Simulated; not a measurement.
# Rb2TlSbCl6: normal modes, part 3 of 4

The task, for Rb2TlSbCl6: relax the cell and get the zone-centre phonons.

DFT PBEsol, scalar-relativistic, plane waves, PAW. Earlier steps stand in the parts before.

## (4) Changed: xc_grid 4, occupations.method cold, occupations.width 0.2

The input, input.yaml:

```yaml
crystal:
  lattice:
    - [0.0, 5.5723099086, 5.5723099086]
    - [5.5723099086, 0.0, 5.5723099086]
    - [5.5723099086, 5.5723099086, 0.0]
  atoms:
    - { symbol: Rb, position: [0.75, 0.75, 0.75] }
    - { symbol: Rb, position: [0.25, 0.25, 0.25] }
    - { symbol: Tl, position: [0.5, 0.5, 0.5] }
    - { symbol: Sb, position: [0.0, 0.0, 0.0] }
    - { symbol: Cl, position: [0.7641657358, 0.2358342642, 0.2358342642] }
    - { symbol: Cl, position: [0.2358342642, 0.2358342642, 0.7641657358] }
    - { symbol: Cl, position: [0.2358342642, 0.7641657358, 0.7641657358] }
    - { symbol: Cl, position: [0.2358342642, 0.7641657358, 0.2358342642] }
    - { symbol: Cl, position: [0.7641657358, 0.2358342642, 0.7641657358] }
    - { symbol: Cl, position: [0.7641657358, 0.7641657358, 0.2358342642] }
basis:
  ecutwfc: 420
  xc_grid: 4
kpoints:
  mp_grid: { grid: [4, 4, 4] }
hamiltonian:
  xc: pbesol
scf:
  occupations: { method: cold, width: 0.2 }
output:
  forces: true
  eigenvalues: true
  stress: true
```

The run is started by

```
> dft run input.yaml --threads 2 --pin off --max-ram 5120MiB --backend cpu --events-out ev --progress --plain --runs-dir out
```

The log of the run:

```text
Warning: RAYON_NUM_THREADS=2 ignored (pool sized by the plan → 2); use --threads N
Engine: dft, x86_64-unknown-linux-gnu
Pseudopotentials: kind: paw
Pseudopotential: Rb, paw, valence charge 9, recommended cutoff 420 eV (normal), Rb.paw
Pseudopotential: Tl, paw, valence charge 13, recommended cutoff 420 eV (normal), Tl.paw
Pseudopotential: Sb, paw, valence charge 15, recommended cutoff 420 eV (normal), Sb.paw
Pseudopotential: Cl, paw, valence charge 7, recommended cutoff 420 eV (normal), Cl.paw
Functional definition: PBEsol
  exchange = pbesol_x
  correlation = pbesol_c
Crystal: 10 atoms, lattice volume = 346.048 Å³
Basis set: ecut = 420 eV, 6735 PW (Γ), exchange–correlation on 216×216×216 points (64 copies of the dense FFT grid, shifted against one another)
Bands: 54, of which v1, the nominal top of the filled ones, is band 44 counted from 1 (43 counted from 0)
Symmetry: 48 space group operations
Space group: Fm-3m (ITA 225), of the structure as read, at distance tolerance 7.0e-5 Å
k-points: 8 of 64
Non-local potential: Rb, projectors of the file, l = 0: 3, l = 1: 2, l = 2: 2
Non-local potential: Tl, projectors of the file, l = 0: 2, l = 1: 2, l = 2: 2, l = 3: 1
Non-local potential: Sb, projectors of the file, l = 0: 2, l = 1: 2, l = 2: 2, l = 3: 2
Non-local potential: Cl, projectors of the file, l = 0: 2, l = 1: 2, l = 2: 2
PAW form: soft (Blöchl's): semilocal exchange-correlation on the pseudo side does not see the compensation charge
PAW frozen core: Rb, regenerated for the run's functional, and the local potential with it (the file was generated under x = pbe(κ = 0.804, μ = 0.2195149727645171), c = pbe(β = 0.06672455060314922))
PAW frozen core: Tl, regenerated for the run's functional, and the local potential with it (the file was generated under x = pbe(κ = 0.804, μ = 0.2195149727645171), c = pbe(β = 0.06672455060314922))
PAW frozen core: Sb, regenerated for the run's functional, and the local potential with it (the file was generated under x = pbe(κ = 0.804, μ = 0.2195149727645171), c = pbe(β = 0.06672455060314922))
PAW frozen core: Cl, regenerated for the run's functional, and the local potential with it (the file was generated under x = pbe(κ = 0.804, μ = 0.2195149727645171), c = pbe(β = 0.06672455060314922))
PAW one-centre angular grid: Rb, 110 points (default); XC on 64 Gauss nodes
PAW one-centre angular grid: Tl, 590 points (default); XC on 64 Gauss nodes
PAW one-centre angular grid: Sb, 590 points (default); XC on 64 Gauss nodes
PAW one-centre angular grid: Cl, 110 points (default); XC on 64 Gauss nodes
Initial density: superposition of atomic densities (neutral atoms: chi_scale 0, normalization atom), corrected by the library's trained network
Initial wavefunctions: pseudopotential atomic-orbital guess
Functional: x = pbesol(κ = 0.804, μ = 0.12345679012345678), c = pbesol(β = 0.046)
SCF iter   1: F=—  HF=-30515.703236 eV  |F-HF|=—  |Δ(HF+E_count)|=         —  Δρ=3.35e-3  dr2=6.05e-2  ethr=1.77e-3  ⟨swp⟩=10.5  Hψ=2041  notcnv=0
preconditioner: auto → Resta (q_TF=auto, 2.172 Å⁻¹)  ε∞=3.2  [insulator: Δε(μ)=1.117 eV  Ē_g=11.673 eV  σ=0.200 eV  W_gap=1.00  n_scr=58 (ndim 8)  ℏωp=17.2 eV  f_vac=0.122  D(μ)=-0.00/eV (n_scr^D=0)  ε∞_Penn≈3.2]
SCF iter   2: F=—  HF=-30515.684394 eV  |F-HF|=—  |Δ(HF+E_count)|=   1.89e-2  S|Δr|=   9.30e-5  Δρ=1.11e-3  dr2=5.40e-3  ethr=6.88e-5  ⟨swp⟩=2.0  Hψ=663  notcnv=0
SCF iter   3: F=—  HF=-30515.683675 eV  |F-HF|=—  |Δ(HF+E_count)|=   7.25e-4  S|Δr|=   1.40e-5  Δρ=3.68e-4  dr2=4.32e-4  ethr=6.13e-6  ⟨swp⟩=2.0  Hψ=742  notcnv=0
automatic band count: iteration 3 solves 52 bands in place of 54: the levels show a gap, and the empty bands left out lie too high to hold charge; the band table lists the bands solved (type scf.n_extra_bands for more)
SCF iter   4: F=—  HF=-30515.683883 eV  |F-HF|=—  |Δ(HF+E_count)|=   2.09e-4  S|Δr|=   1.09e-6  Δρ=7.78e-5  dr2=2.50e-5  ethr=4.91e-7  ⟨swp⟩=2.0  Hψ=545  notcnv=0
SCF iter   5: F=—  HF=-30515.683799 eV  |F-HF|=—  |Δ(HF+E_count)|=   8.38e-5  S|Δr|=   6.56e-7  Δρ=2.07e-5  dr2=1.15e-6  ethr=2.84e-8  ⟨swp⟩=2.0  Hψ=746  notcnv=0
SCF iter   6: F=—  HF=-30515.683803 eV  |F-HF|=—  |Δ(HF+E_count)|=   3.49e-6  S|Δr|=   1.37e-7  Δρ=3.59e-6  dr2=1.03e-7  ethr=1.14e-10  ⟨swp⟩=13.4  Hψ=2241  notcnv=0
SCF iter   7: F=-30515.683803 eV  HF=-30515.683803 eV  |F-HF|=6.88e-9  |Δ(HF+E_count)|=   2.04e-8  S|Δr|=   5.56e-8  Δρ=1.12e-6  dr2=6.59e-9  ethr=1.14e-10  ⟨swp⟩=4.0  Hψ=1312  notcnv=0
Mixer restart at iter 7: flushing history
SCF iter   8: F=—  HF=-30515.683839 eV  |F-HF|=—  |Δ(HF+E_count)|=         —  Δρ=2.56e-7  dr2=6.64e-10  ethr=7.49e-12  ⟨swp⟩=2.0  Hψ=670  notcnv=0
SCF iter   9: F=-30515.683839 eV  HF=-30515.683839 eV  |F-HF|=2.55e-11  |Δ(HF+E_count)|=  2.18e-11  S|Δr|=  1.24e-11  Δρ=1.03e-7  dr2=1.30e-10  ethr=1.00e-12  ⟨swp⟩=2.6  Hψ=820  notcnv=0
SCF 1 converged in 9 iterations: F = -30515.683839 eV  dr2 = 1.30e-10
SCF converged after 9 iterations
Stability not checked: this state was not tested for a lower state beside it, because cold or Methfessel-Paxton smearing, or corrected tetrahedra, fill the levels in a way that the test cannot read (fill_not_monotonic; see scf.lower_state_search)
Free energy (F): -30515.683839 eV
F+E_penalty+E_count: -30515.683840 eV  (lagrangian_ev)
Harris-Foulkes:  -30515.683839 eV  (|F-HF|=2.55e-11)
Internal energy: -30515.683839 eV  (E = F + TS)
E sigma→0 (E₀):  -30515.683839 eV
Fermi energy:    4.662869 eV
Smearing:        width narrowed from 0.2000 eV (input) to 0.1610 eV after iteration 7, whose occupations did not sum to the number of electrons (Fermi level in a gap)
Step filling:    the computed levels leave a gap of 1.1695 eV = 7.3 smearing widths at the electron count; against every level under it full and every level over it empty, smearing changes F+E_penalty+E_count by +1.17e-7 meV and its σ→0 estimate by -2.98e-6 meV
--- Per-component energies (eV) ---
  E_band       = -655.155021
  E_kinetic    = 1886.696605
  E_local      = -6526.076638  (includes V_loc(G=0)·N_el)
  E_nonlocal   = 1204.915359
  E_hartree    = 2418.092271
  E_xc         = -1260.424031
  E_vxc        = -1238.497394  (∫ρ·V_xc dr)
  E_paw        = -23500.841781  (= ΣΔE_a)
  E_vpaw       = -818.378375  (= ΣTr[D̂ρ^β])
  E_aug_tail   = 0.000596  (compensation charges beyond the density's cutoff)
  E_ewald      = -4739.134277
  E_core_change = 1.088056  (= ΣΔE_core)
  E_smearing   = 0.000000  (= −TS)
  E_closure    = -0.000000  (closes the sum)
  E_count      = -0.000000  (occupations off the electron count; not in F)
  Σ components = -30515.683839   (vs F -30515.683839, Δ=0.00e0)
--- Forces (eV/Å), atoms counted from 1 ---
  atom   1  Rb    -0.00000000    -0.00000000     0.00000000
  atom   2  Rb    -0.00000000     0.00000000     0.00000000
  atom   3  Tl     0.00000000    -0.00000000    -0.00000000
  atom   4  Sb    -0.00000000     0.00000000    -0.00000000
  atom   5  Cl    -0.00135746     0.00000000     0.00000000
  atom   6  Cl    -0.00000000    -0.00000000    -0.00135746
  atom   7  Cl     0.00135746    -0.00000000     0.00000000
  atom   8  Cl    -0.00000000    -0.00135746     0.00000000
  atom   9  Cl     0.00000000     0.00135746     0.00000000
  atom  10  Cl     0.00000000     0.00000000     0.00135746
  max |Σ_I F_I| component: 1.95e-18 eV/Å
--- Stress (GPa, compression-positive) ---
       -0.002798      -0.000000      -0.000000
       -0.000000      -0.002798       0.000000
        0.000000      -0.000000      -0.002798
  P = ⅓ Tr σ = -0.0028 GPa (-0.028 kbar)
--- Band table (eV; the first three rows and the last of 8) ---
  k-point 0: bands = ["-26.1149", "-26.1149", "-26.1014", "-26.1014", "-26.1014", "-23.5042", "-23.5033", "-12.0197", "-11.4325", "-11.4325", "-11.4325", "-11.2468", "-11.2468", "-7.5766", "-7.5766", "-7.5766", "-7.5598", "-7.5598", "-7.5598", "-6.8888", "-6.8888", "-6.8690", "-6.8690", "-6.8690", "-6.0565", "-1.7166", "-1.7166", "-1.7166", "-1.4974", "-0.0802", "-0.0802", "-0.0802", "0.4850", "0.4850", "0.7350", "0.7350", "0.7350", "0.7828", "0.7828", "0.7828", "1.2068", "1.2068", "1.2068", "3.9815", "5.1510", "5.1510", "5.1510", "6.2500", "7.7532", "8.1489", "8.1489", "8.8869"]
  k-point 1: bands = ["-26.1149", "-26.1149", "-26.1014", "-26.1014", "-26.1014", "-23.5041", "-23.5035", "-11.9887", "-11.4794", "-11.4324", "-11.4324", "-11.2474", "-11.2474", "-7.5720", "-7.5720", "-7.5661", "-7.5601", "-7.5601", "-7.5558", "-6.8977", "-6.8977", "-6.8697", "-6.8691", "-6.8691", "-5.9529", "-2.5741", "-1.5320", "-1.5320", "-0.5336", "-0.0898", "-0.0330", "-0.0330", "0.1977", "0.1977", "0.6278", "0.6278", "0.7871", "0.8063", "0.8063", "0.8285", "1.1034", "1.1034", "1.1450", "2.9891", "5.7224", "5.7224", "6.0459", "6.6642", "7.9236", "8.3356", "8.3356", "8.6337"]
  k-point 2: bands = ["-26.1149", "-26.1149", "-26.1014", "-26.1014", "-26.1014", "-23.5038", "-23.5038", "-11.9511", "-11.5326", "-11.4323", "-11.4323", "-11.2480", "-11.2480", "-7.5641", "-7.5641", "-7.5639", "-7.5639", "-7.5539", "-7.5537", "-6.9066", "-6.9066", "-6.8705", "-6.8693", "-6.8693", "-5.8378", "-2.9819", "-1.2586", "-1.2586", "-0.2611", "-0.2611", "-0.1033", "-0.1013", "0.1374", "0.1374", "0.4754", "0.4754", "0.8587", "0.8587", "0.8689", "1.0035", "1.0035", "1.0536", "1.3640", "1.8839", "6.5654", "6.5654", "6.9498", "7.1805", "7.6374", "7.7703", "7.7703", "8.5503"]
  k-point 7: bands = ["-26.1149", "-26.1149", "-26.1014", "-26.1014", "-26.1014", "-23.5038", "-23.5038", "-11.9478", "-11.4825", "-11.4382", "-11.4382", "-11.3006", "-11.2464", "-7.5600", "-7.5600", "-7.5598", "-7.5588", "-7.5548", "-7.5545", "-6.9976", "-6.9009", "-6.8701", "-6.8701", "-6.8695", "-5.6686", "-2.6917", "-1.5905", "-1.5905", "-0.8679", "-0.0844", "-0.0687", "-0.0687", "0.2649", "0.4420", "0.4420", "0.6517", "0.6517", "0.6644", "0.6941", "0.8168", "1.0303", "1.0303", "2.1413", "2.3950", "5.8392", "5.8392", "6.7329", "7.9105", "7.9166", "7.9166", "8.8258", "8.8598"]
```

Run time: 14 s. Hardware: 2 threads of Intel Xeon at 2.50GHz (Skylake/Cascade Lake), shared host; peak memory 1 GiB.

```
    run     ending       energy change  pressure (GPa)  gap (eV)  force (eV/Å)  cycles  time
 step 3  converged                   0             0.0      1.17          0.00       -  74 s
variant  converged  0.0 meV/atom (σ→0)             0.0      1.17          0.00       9  14 s
```

Changing the numerical grids and smearing leaves the energy as it was (0.0 meV/atom).

(Continued in part 4 of 4.)
